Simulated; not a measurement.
# NbCd3: densities and their differences

Aim: see in NbCd3 how the density differs from that of free atoms, which states sit where, how the density follows a moved atom, how compression changes the bonding charge and how the functional moves the density. The geometry is as listed and is not relaxed.

Computed with an electronic-structure code (DFT PBEsol, scalar-relativistic, plane waves, PAW, unless a step's input says otherwise).

### Step 1. The starting structure

It takes space group Pm-3m (No. 221, cubic). The conventional cell has a = 4.215 Å, b = 4.215 Å, c = 4.215 Å, α = 90.00°, β = 90.00°, γ = 90.00°. Around Nb (site symmetry m-3m) lie 12 Cd at 2.98 Å. Cd (site symmetry 4/mmm) has 4 Nb at 2.98 Å and 8 Cd at 2.98 Å as nearest neighbours.

Structure file:

```
CELL_PARAMETERS angstrom
4.21500 0.00000 0.00000
0.00000 4.21500 0.00000
0.00000 0.00000 4.21500
ATOMIC_POSITIONS crystal
Nb 0.00000 0.00000 0.00000
Cd 0.00000 0.50000 0.50000
Cd 0.50000 0.00000 0.50000
Cd 0.50000 0.50000 0.00000
```

The structure comes from the Crystallography Open Database.

### Step 2. The base run

Contents of input.yaml:

```yaml
crystal:
  lattice:
    - [4.215, 0.0, 0.0]
    - [0.0, 4.215, 0.0]
    - [0.0, 0.0, 4.215]
  atoms:
    - { symbol: Nb, position: [0.0, 0.0, 0.0] }
    - { symbol: Cd, position: [0.0, 0.5, 0.5] }
    - { symbol: Cd, position: [0.5, 0.0, 0.5] }
    - { symbol: Cd, position: [0.5, 0.5, 0.0] }
basis:
  ecutwfc: 420
  fft_grid_basis: typed
kpoints:
  mp_grid: { grid: [8, 8, 8] }
hamiltonian:
  xc: pbesol
  pseudopotentials: { kind: paw }
scf:
  occupations: { method: gaussian, width: 0.05 }
output:
  forces: true
  stress: true
  eigenvalues: true
  bader: true
  write_density: true
  volumetric_format: npy
  elf: true
```

On the command line:

```console
> dft run input.yaml --threads 1 --pin off --max-ram 2560MiB --backend cpu --events-out ev --progress --plain --runs-dir out
```

The program printed, cut to the lines that bear on the results:

```text
Warning: RAYON_NUM_THREADS=1 ignored (pool sized by the plan → 1); use --threads N
[...]
Pseudopotentials: kind: paw
Pseudopotential: Nb, paw, valence charge 13, recommended cutoff 420 eV (normal), Nb.paw
Pseudopotential: Cd, paw, valence charge 20, recommended cutoff 420 eV (normal), Cd.paw
Functional definition: PBEsol
[...]
Crystal: 4 atoms, lattice volume = 74.885 Å³
Basis set: ecut = 420 eV, 1419 PW (Γ), exchange–correlation on 60×60×60 points (8 copies of the dense FFT grid, shifted against one another)
Bands: 44, of which v1, the nominal top of the filled ones, is band 37 counted from 1 (36 counted from 0)
Symmetry: 48 space group operations
Space group: Pm-3m (ITA 221), of the structure as read, at distance tolerance 4.2e-5 Å
k-points: 35 of 512
[...]
SCF iter   1: F=—  HF=-29047.263901 eV  |F-HF|=—  |Δ(HF+E_count)|=         —  Δρ=8.68e-3  dr2=8.82e-2  ethr=1.77e-3  ⟨swp⟩=6.3  Hψ=5250  notcnv=0  defer=4
[...]
SCF iter   7: F=-29047.243982 eV  HF=-29047.243982 eV  |F-HF|=2.89e-8  |Δ(HF+E_count)|=   5.28e-7  Δρ=8.96e-6  dr2=5.54e-8  ethr=1.37e-10  ⟨swp⟩=7.4  Hψ=6271  notcnv=0
[...]
SCF converged after 7 iterations
Free energy (F): -29047.243982 eV
[...]
E sigma→0 (E₀):  -29047.241993 eV
Entropy (-TS):   -0.003977 eV (-0.994 meV/atom)
Fermi energy:    16.762198 eV
[...]
--- Forces (eV/Å), atoms counted from 1 ---
  atom   1  Nb    -0.00000000     0.00000000    -0.00000000
  atom   2  Cd     0.00000000     0.00000000     0.00000000
  atom   3  Cd    -0.00000000    -0.00000000     0.00000000
  atom   4  Cd     0.00000000     0.00000000     0.00000000
[...]
--- Stress (GPa, compression-positive) ---
        1.326589      -0.000000       0.000000
       -0.000000       1.326589       0.000000
        0.000000       0.000000       1.326589
  P = ⅓ Tr σ = 1.3266 GPa (13.266 kbar)
--- Band table (eV; the first three rows and the last of 35) ---
[...]
--- Bader charges: 4 sites ---
  site symbol  charge [e]  shift [e]
     0     Nb      0.7291     0.0000
     1     Cd     -0.2430     0.0000
     2     Cd     -0.2430     0.0000
     3     Cd     -0.2430     0.0000
  estimated error of the sums over rays = 4.0e-4 e
```

Run time: 28 s. Hardware: 1 thread of Arm Neoverse N1, shared host; peak memory 0.38 GiB.

### Step 3. Density, ELF and deformation density

Density in a lattice plane of the grid's cell (edges 4.21 and 4.21 Å, at 0.000 of the third edge), which holds Nb and Cd.

Ten even steps from ' ' (0.12 e/Å³) to '@' (26.53 e/Å³):
```
........                                  ......
......                                      ....
....                                          ..
                                                
                                                
                                                
                    ..........                  
                  ..::======::..                
                  ::==##%%##==::                
                ..--++%%@@%%++--..              
                  ::==##%%##==::                
                  ..::======::..                
                    ..........                  
                                                
                                                
                                                
....                                          ..
......                                      ....
........                                  ......
........                                  ......
```
Columns run along the first of these edges and rows up along the second, over one cell in 24 and 20 even steps from the bottom left corner. Atoms in the plane (fractional): Nb at (0.00, 0.00), Cd at (0.50, 0.50).

ELF in the same plane.

Values, 12 rows by 12 columns:
```
0.59 0.75 0.64 0.16 0.17 0.31 0.35 0.31 0.17 0.16 0.64 0.75
0.70 0.64 0.35 0.18 0.27 0.29 0.27 0.29 0.27 0.18 0.35 0.64
0.17 0.16 0.18 0.27 0.25 0.21 0.21 0.21 0.25 0.27 0.18 0.16
0.13 0.17 0.27 0.25 0.24 0.37 0.43 0.37 0.24 0.25 0.27 0.17
0.29 0.31 0.29 0.21 0.37 0.58 0.73 0.58 0.37 0.21 0.29 0.31
0.36 0.35 0.27 0.21 0.43 0.73 0.93 0.73 0.43 0.21 0.27 0.35
0.29 0.31 0.29 0.21 0.37 0.58 0.73 0.58 0.37 0.21 0.29 0.31
0.13 0.17 0.27 0.25 0.24 0.37 0.43 0.37 0.24 0.25 0.27 0.17
0.17 0.16 0.18 0.27 0.25 0.21 0.21 0.21 0.25 0.27 0.18 0.16
0.70 0.64 0.35 0.18 0.27 0.29 0.27 0.29 0.27 0.18 0.35 0.64
0.59 0.75 0.64 0.16 0.17 0.31 0.35 0.31 0.17 0.16 0.64 0.75
0.00 0.59 0.70 0.17 0.13 0.29 0.36 0.29 0.13 0.17 0.70 0.59
```
Columns run along the first of these edges and rows up along the second, over one cell in 12 and 12 even steps from the bottom left corner. Atoms in the plane (fractional): Nb at (0.00, 0.00), Cd at (0.50, 0.50).

Both are smooth fields of the valence electrons: close to the nuclei they are not physical.

The reference for the deformation density is the superposition of neutral spherical atoms (taken from a run stopped after its first cycle, not shown).

Deformation density: the crystal less neutral atoms. These are valence pseudo-densities (PAW): inside the atomic spheres they are not the true ones.

Deformation density in a lattice plane of the grid's cell (edges 4.21 and 4.21 Å, at 0.000 of the third edge), which holds Nb and Cd.

Values in 10⁻³ e/Å³, 12 rows by 12 columns:
```
 -10.67   -7.35 -103.39  -42.27   10.63   28.84   32.35   28.84   10.63  -42.27 -103.39   -7.35
-181.76 -103.39  -27.18   11.92   28.73   27.30   24.06   27.30   28.73   11.92  -27.18 -103.39
 -81.36  -42.27   11.92   35.22   26.81    1.18  -12.67    1.18   26.81   35.22   11.92  -42.27
  -0.81   10.63   28.73   26.81  -10.69  -61.31  -52.19  -61.31  -10.69   26.81   28.73   10.63
  26.58   28.84   27.30    1.18  -61.31  -75.68  -35.31  -75.68  -61.31    1.18   27.30   28.84
  32.47   32.35   24.06  -12.67  -52.19  -35.31 -169.43  -35.31  -52.19  -12.67   24.06   32.35
  26.58   28.84   27.30    1.18  -61.31  -75.68  -35.31  -75.68  -61.31    1.18   27.30   28.84
  -0.81   10.63   28.73   26.81  -10.69  -61.31  -52.19  -61.31  -10.69   26.81   28.73   10.63
 -81.36  -42.27   11.92   35.22   26.81    1.18  -12.67    1.18   26.81   35.22   11.92  -42.27
-181.76 -103.39  -27.18   11.92   28.73   27.30   24.06   27.30   28.73   11.92  -27.18 -103.39
 -10.67   -7.35 -103.39  -42.27   10.63   28.84   32.35   28.84   10.63  -42.27 -103.39   -7.35
 -98.27  -10.67 -181.76  -81.36   -0.81   26.58   32.47   26.58   -0.81  -81.36 -181.76  -10.67
```
Columns run along the first of these edges and rows up along the second, over one cell in 12 and 12 even steps from the bottom left corner. Atoms in the plane (fractional): Nb at (0.00, 0.00), Cd at (0.50, 0.50).

> Where does charge go when the atoms form this crystal?

Cd–Nb (2.98 Å): Δρ is +0.04 e/Å³ at the midpoint. Cd–Cd (2.98 Å): Δρ is +0.01 e/Å³ at the midpoint. Outside the cores the largest gain is 0.04 e/Å³, 1.6 Å from a Nb nucleus, and the largest loss 0.08 e/Å³, at the edge of the Nb core regions. The rearranged charge, half the integral of |Δρ|, is about 0.25 e an atom. Bader charges: Nb +0.73 and Cd −0.24 e.

### Step 4. Energy-resolved densities and projections

The windows are set from the levels of the base run, in eV from its Fermi level.

input.yaml, as its differences from that of step 2:

```diff
@@ -20,9 +20,26 @@
   occupations: { method: gaussian, width: 0.05 }
+  n_extra_bands: 6
 output:
   forces: true
-  stress: true
+  stress: false
   eigenvalues: true
-  bader: true
-  write_density: true
+  bader: false
+  write_density: false
   volumetric_format: npy
-  elf: true
+  band_densities:
+    - { e_range: [-0.25, 0.25] }
+    - { e_range: [-1.2, 0.0] }
+    - { e_range: [0.0, 1.2] }
+    - { e_range: [-9.65, -6.42] }
+    - { e_range: [-6.42, -3.21] }
+  dos:
+    e_range: [-30, 8]
+    de: 0.02
+    method: { smearing: { sigma: 0.03, scheme: gaussian } }
+    projected: { site_lists: { Cd: [Cd], Nb: [Nb] } }
+checkpoint:
+  read: start.run
+  write: ck
+  compress: false
+  write_wavefunctions: false
+  write_every: 100000
```

On the command line:

```console
> dft run input.yaml --threads 1 --pin off --max-ram 2560MiB --backend cpu --events-out ev --progress --plain --runs-dir out
```

The program printed, cut to the lines that bear on the results:

```text
Warning: RAYON_NUM_THREADS=1 ignored (pool sized by the plan → 1); use --threads N
scf.n_extra_bands = 6 over 37 filled bands (N_el = 73.0): the run solves 43 bands
[...]
Pseudopotentials: kind: paw
Pseudopotential: Nb, paw, valence charge 13, recommended cutoff 420 eV (normal), Nb.paw
Pseudopotential: Cd, paw, valence charge 20, recommended cutoff 420 eV (normal), Cd.paw
Functional definition: PBEsol
[...]
Crystal: 4 atoms, lattice volume = 74.885 Å³
Basis set: ecut = 420 eV, 1419 PW (Γ), exchange–correlation on 60×60×60 points (8 copies of the dense FFT grid, shifted against one another)
Bands: 43, of which v1, the nominal top of the filled ones, is band 37 counted from 1 (36 counted from 0)
Symmetry: 48 space group operations
Space group: Pm-3m (ITA 221), of the structure as read, at distance tolerance 4.2e-5 Å
k-points: 35 of 512
[...]
SCF converged after 2 iterations
Free energy (F): -29047.243982 eV
[...]
E sigma→0 (E₀):  -29047.241993 eV
Entropy (-TS):   -0.003977 eV (-0.994 meV/atom)
Fermi energy:    16.762149 eV
[...]
--- Forces (eV/Å), atoms counted from 1 ---
  atom   1  Nb    -0.00000000    -0.00000000     0.00000000
  atom   2  Cd     0.00000000    -0.00000000    -0.00000000
  atom   3  Cd     0.00000000    -0.00000000     0.00000000
  atom   4  Cd     0.00000000    -0.00000000     0.00000000
[...]
--- Band table (eV; the first three rows and the last of 35) ---
[...]
--- Band densities, each state counted as filled ---
  window                                       electrons  max residual (eV)  cut levels
  e_range: [-0.25, 0.25]                        0.746094             1.1e-4           0
  e_range: [-1.2, 0]                            4.218750             2.3e-6           0
  e_range: [0, 1.2]                             2.003906             1.3e-4           0
  e_range: [-9.65, -6.42]                      30.792969             2.2e-6           0
  e_range: [-6.42, -3.21]                       2.457031             2.2e-6           0
```

Run time: 9.6 s. Hardware: 1 thread of Arm Neoverse N1, shared host; peak memory 0.37 GiB.

```csv
window (eV from the Fermi level),what it holds,electrons a cell,main Löwdin character
−9.7 to −6.4 eV,the lower third of the occupied valence band,30.79,Cd 4d (95 %)
−6.4 to −3.2 eV,the middle third of the occupied valence band,2.46,"Cd 5s (60 %), Nb 5s (15 %) and Nb 4d (15 %)"
−1.2 to 0.0 eV,the filled states just under the Fermi level,4.22,Nb 4d (90 %)
−0.25 to +0.25 eV,the states at the Fermi level,0.75,Nb 4d (95 %)
0.0 to +1.2 eV,the empty states just over the Fermi level,2.00,Nb 4d (90 %)
```

Density of the states at the Fermi level, scaled to one electron a cell, in a lattice plane of the grid's cell (edges 4.21 and 4.21 Å, at 0.000 of the third edge), which holds Nb and Cd.

Ten even steps from ' ' (1.76 × 10⁻³ per Å³) to '@' (111.44 × 10⁻³ per Å³):
```
%%%%%%##==....                      ....==##%%%%
**##@@@@**--....                  ....--**@@@@##
--==####++--::..                  ..::--++####==
..::--==--::....                  ....::--==--::
    ..::::......                  ......::::..  
      ........                      ........    
                                                
                      ......                    
                    ..::::::..                  
                    ..::--::..                  
                    ..::::::..                  
                      ......                    
                                                
      ........                      ........    
    ..::::......                  ......::::..  
..::--==--::....                  ....::--==--::
--==####++--::..                  ..::--++####==
**##@@@@**--....                  ....--**@@@@##
%%%%%%##==....                      ....==##%%%%
@@%%##==::                              ::==##%%
```
Columns run along the first of these edges and rows up along the second, over one cell in 24 and 20 even steps from the bottom left corner. Atoms in the plane (fractional): Nb at (0.00, 0.00), Cd at (0.50, 0.50).

Projected on a minimal set of atomic orbitals (Löwdin), they are Nb 4d (95 %). In space (atomic cells sized by Bader volumes) the density divides as Nb about 60 % and Cd about 40 %. The two measures cut space differently, so they differ for states that reach between the atoms. 

### Step 5. Moving Cd3 by 0.05 Å

The shift is (0.050, 0.000, 0.000) Å; all periodic copies of the atom move with it.

input.yaml, as its differences from that of step 2:

```diff
@@ -8,3 +8,3 @@
     - { symbol: Cd, position: [0.0, 0.5, 0.5] }
-    - { symbol: Cd, position: [0.5, 0.0, 0.5] }
+    - { symbol: Cd, position: [0.5118623962, 0.0, 0.5] }
     - { symbol: Cd, position: [0.5, 0.5, 0.0] }
@@ -27,2 +27 @@
   volumetric_format: npy
-  elf: true
```

On the command line:

```console
> dft run input.yaml --threads 1 --pin off --max-ram 2560MiB --backend cpu --events-out ev --progress --plain --runs-dir out
```

The program printed, cut to the lines that bear on the results:

```text
Warning: RAYON_NUM_THREADS=1 ignored (pool sized by the plan → 1); use --threads N
[...]
Pseudopotentials: kind: paw
Pseudopotential: Nb, paw, valence charge 13, recommended cutoff 420 eV (normal), Nb.paw
Pseudopotential: Cd, paw, valence charge 20, recommended cutoff 420 eV (normal), Cd.paw
Functional definition: PBEsol
[...]
Crystal: 4 atoms, lattice volume = 74.885 Å³
Basis set: ecut = 420 eV, 1419 PW (Γ), exchange–correlation on 60×60×60 points (8 copies of the dense FFT grid, shifted against one another)
Bands: 44, of which v1, the nominal top of the filled ones, is band 37 counted from 1 (36 counted from 0)
Symmetry: 4 space group operations
Space group: Pmm2 (ITA 25), of the structure as read, at distance tolerance 4.2e-5 Å
k-points: 125 of 512 (time reversal used)
[...]
SCF converged after 7 iterations
Free energy (F): -29047.236536 eV
[...]
E sigma→0 (E₀):  -29047.234546 eV
Entropy (-TS):   -0.003982 eV (-0.995 meV/atom)
Fermi energy:    16.762853 eV
[...]
--- Forces (eV/Å), atoms counted from 1 ---
  atom   1  Nb     0.21023126     0.00000000     0.00000000
  atom   2  Cd     0.12935717     0.00000000     0.00000000
  atom   3  Cd    -0.29802069     0.00000000     0.00000000
  atom   4  Cd    -0.04157257     0.00000000     0.00000000
[...]
--- Stress (GPa, compression-positive) ---
        1.372207       0.000000       0.000000
        0.000000       1.379318       0.000000
        0.000000       0.000000       1.400536
  P = ⅓ Tr σ = 1.3840 GPa (13.840 kbar)
--- Band table (eV; the first three rows and the last of 125) ---
[...]
--- Bader charges: 4 sites ---
  site symbol  charge [e]  shift [e]
     0     Nb      0.7292     0.0000
     1     Cd     -0.2427     0.0000
     2     Cd     -0.2434     0.0000
     3     Cd     -0.2431     0.0000
  estimated error of the sums over rays = 3.8e-4 e
```

Wall time 87 s (1 thread of Arm Neoverse N1, shared host); peak memory 0.5 GiB.

Change of the density less the rigid motion of the neutral atom's own density.

About 0.02 e is rearranged in the cell. 

The force on it changes by 0.30 eV/Å along the move, against it: a stiffness of about 6 eV/Å² for this sublattice shift.

### Step 6. The cell at 94 % of its volume

Fractional coordinates and the k mesh are kept.

input.yaml, as its differences from that of step 2:

```diff
@@ -2,5 +2,5 @@
   lattice:
-    - [4.215, 0.0, 0.0]
-    - [0.0, 4.215, 0.0]
-    - [0.0, 0.0, 4.215]
+    - [4.1289554482, 0.0, 0.0]
+    - [0.0, 4.1289554482, 0.0]
+    - [0.0, 0.0, 4.1289554482]
   atoms:
```

On the command line:

```console
> dft run input.yaml --threads 1 --pin off --max-ram 2560MiB --backend cpu --events-out ev --progress --plain --runs-dir out
```

The program printed, cut to the lines that bear on the results:

```text
Warning: RAYON_NUM_THREADS=1 ignored (pool sized by the plan → 1); use --threads N
[...]
Pseudopotentials: kind: paw
Pseudopotential: Nb, paw, valence charge 13, recommended cutoff 420 eV (normal), Nb.paw
Pseudopotential: Cd, paw, valence charge 20, recommended cutoff 420 eV (normal), Cd.paw
Functional definition: PBEsol
[...]
Crystal: 4 atoms, lattice volume = 70.392 Å³
Basis set: ecut = 420 eV, 1357 PW (Γ), exchange–correlation on 60×60×60 points (8 copies of the dense FFT grid, shifted against one another)
Bands: 44, of which v1, the nominal top of the filled ones, is band 37 counted from 1 (36 counted from 0)
Symmetry: 48 space group operations
Space group: Pm-3m (ITA 221), of the structure as read, at distance tolerance 4.1e-5 Å
k-points: 35 of 512
[...]
SCF iter   1: F=—  HF=-29047.116515 eV  |F-HF|=—  |Δ(HF+E_count)|=         —  Δρ=9.11e-3  dr2=8.92e-2  ethr=1.77e-3  ⟨swp⟩=6.2  Hψ=5215  notcnv=0  defer=5
[...]
SCF converged after 7 iterations
Free energy (F): -29047.094985 eV
[...]
E sigma→0 (E₀):  -29047.093107 eV
Entropy (-TS):   -0.003756 eV (-0.939 meV/atom)
Fermi energy:    18.090824 eV
[...]
--- Forces (eV/Å), atoms counted from 1 ---
  atom   1  Nb    -0.00000000     0.00000000     0.00000000
  atom   2  Cd     0.00000000    -0.00000000    -0.00000000
  atom   3  Cd     0.00000000    -0.00000000     0.00000000
  atom   4  Cd     0.00000000    -0.00000000     0.00000000
[...]
--- Stress (GPa, compression-positive) ---
        9.803240       0.000000       0.000000
       -0.000000       9.803240      -0.000000
        0.000000       0.000000       9.803240
  P = ⅓ Tr σ = 9.8032 GPa (98.032 kbar)
--- Band table (eV; the first three rows and the last of 35) ---
[...]
--- Bader charges: 4 sites ---
  site symbol  charge [e]  shift [e]
     0     Nb      0.7486     0.0000
     1     Cd     -0.2495     0.0000
     2     Cd     -0.2495     0.0000
     3     Cd     -0.2495     0.0000
  estimated error of the sums over rays = 3.8e-4 e
```

Run time: 27 s. Hardware: 1 thread of Arm Neoverse N1, shared host; peak memory 0.38 GiB.

Deformation density at this volume.

Deformation density in a lattice plane of the grid's cell (edges 4.13 and 4.13 Å, at 0.000 of the third edge), which holds Nb and Cd.

Ten even steps from ' ' (-178.83 × 10⁻³ e/Å³) to '@' (37.32 × 10⁻³ e/Å³):
```
**%%%%==..::++##%%@@@@@@@@@@@@@@%%##++::..==%%%%
******++==++**%%%%@@@@@@@@@@@@@@%%%%**++==++****
..::==++**##%%@@@@@@@@@@@@@@@@@@@@@@%%##**++==::
  ..==**##%%@@@@@@@@@@@@%%@@@@@@@@@@@@%%##**==..
====**##%%@@@@@@@@%%%%######%%%%@@@@@@@@%%##**==
**####%%@@@@@@@@%%##**********##%%@@@@@@@@%%####
%%%%@@@@@@@@@@%%##++==++**++==++##%%@@@@@@@@@@%%
@@@@@@@@@@@@%%##++====++**++====++##%%@@@@@@@@@@
@@@@@@@@@@%%##**++++++==--==++++++**##%%@@@@@@@@
@@@@@@@@@@%%##**++****::  ::****++**##%%@@@@@@@@
@@@@@@@@@@%%##**++++++==--==++++++**##%%@@@@@@@@
@@@@@@@@@@@@%%##++====++**++====++##%%@@@@@@@@@@
%%%%@@@@@@@@@@%%##++==++**++==++##%%@@@@@@@@@@%%
**####%%@@@@@@@@%%##**********##%%@@@@@@@@%%####
====**##%%@@@@@@@@%%%%######%%%%@@@@@@@@%%##**==
  ..==**##%%@@@@@@@@@@@@%%@@@@@@@@@@@@%%##**==..
..::==++**##%%@@@@@@@@@@@@@@@@@@@@@@%%##**++==::
******++==++**%%%%@@@@@@@@@@@@@@%%%%**++==++****
**%%%%==..::++##%%@@@@@@@@@@@@@@%%##++::..==%%%%
--**%%--  ..==**%%@@@@@@@@@@@@@@%%**==..  --%%**
```
Columns run along the first of these edges and rows up along the second, over one cell in 24 and 20 even steps from the bottom left corner. Atoms in the plane (fractional): Nb at (0.00, 0.00), Cd at (0.50, 0.50).

> What does the deformation density say about the bonding?

- Cd–Nb (2.92 Å): Δρ is +0.04 e/Å³ at the midpoint.
- Cd–Cd (2.92 Å): Δρ is +0.02 e/Å³ at the midpoint.
- Outside the cores the largest gain is 0.04 e/Å³, 1.6 Å from a Nb nucleus, and the largest loss 0.09 e/Å³, at the edge of the Nb core regions.
- In all about 0.25 e an atom is rearranged against the free atoms.
- Bader charges: Nb +0.75 and Cd −0.25 e.

[end of part 1 of 2]
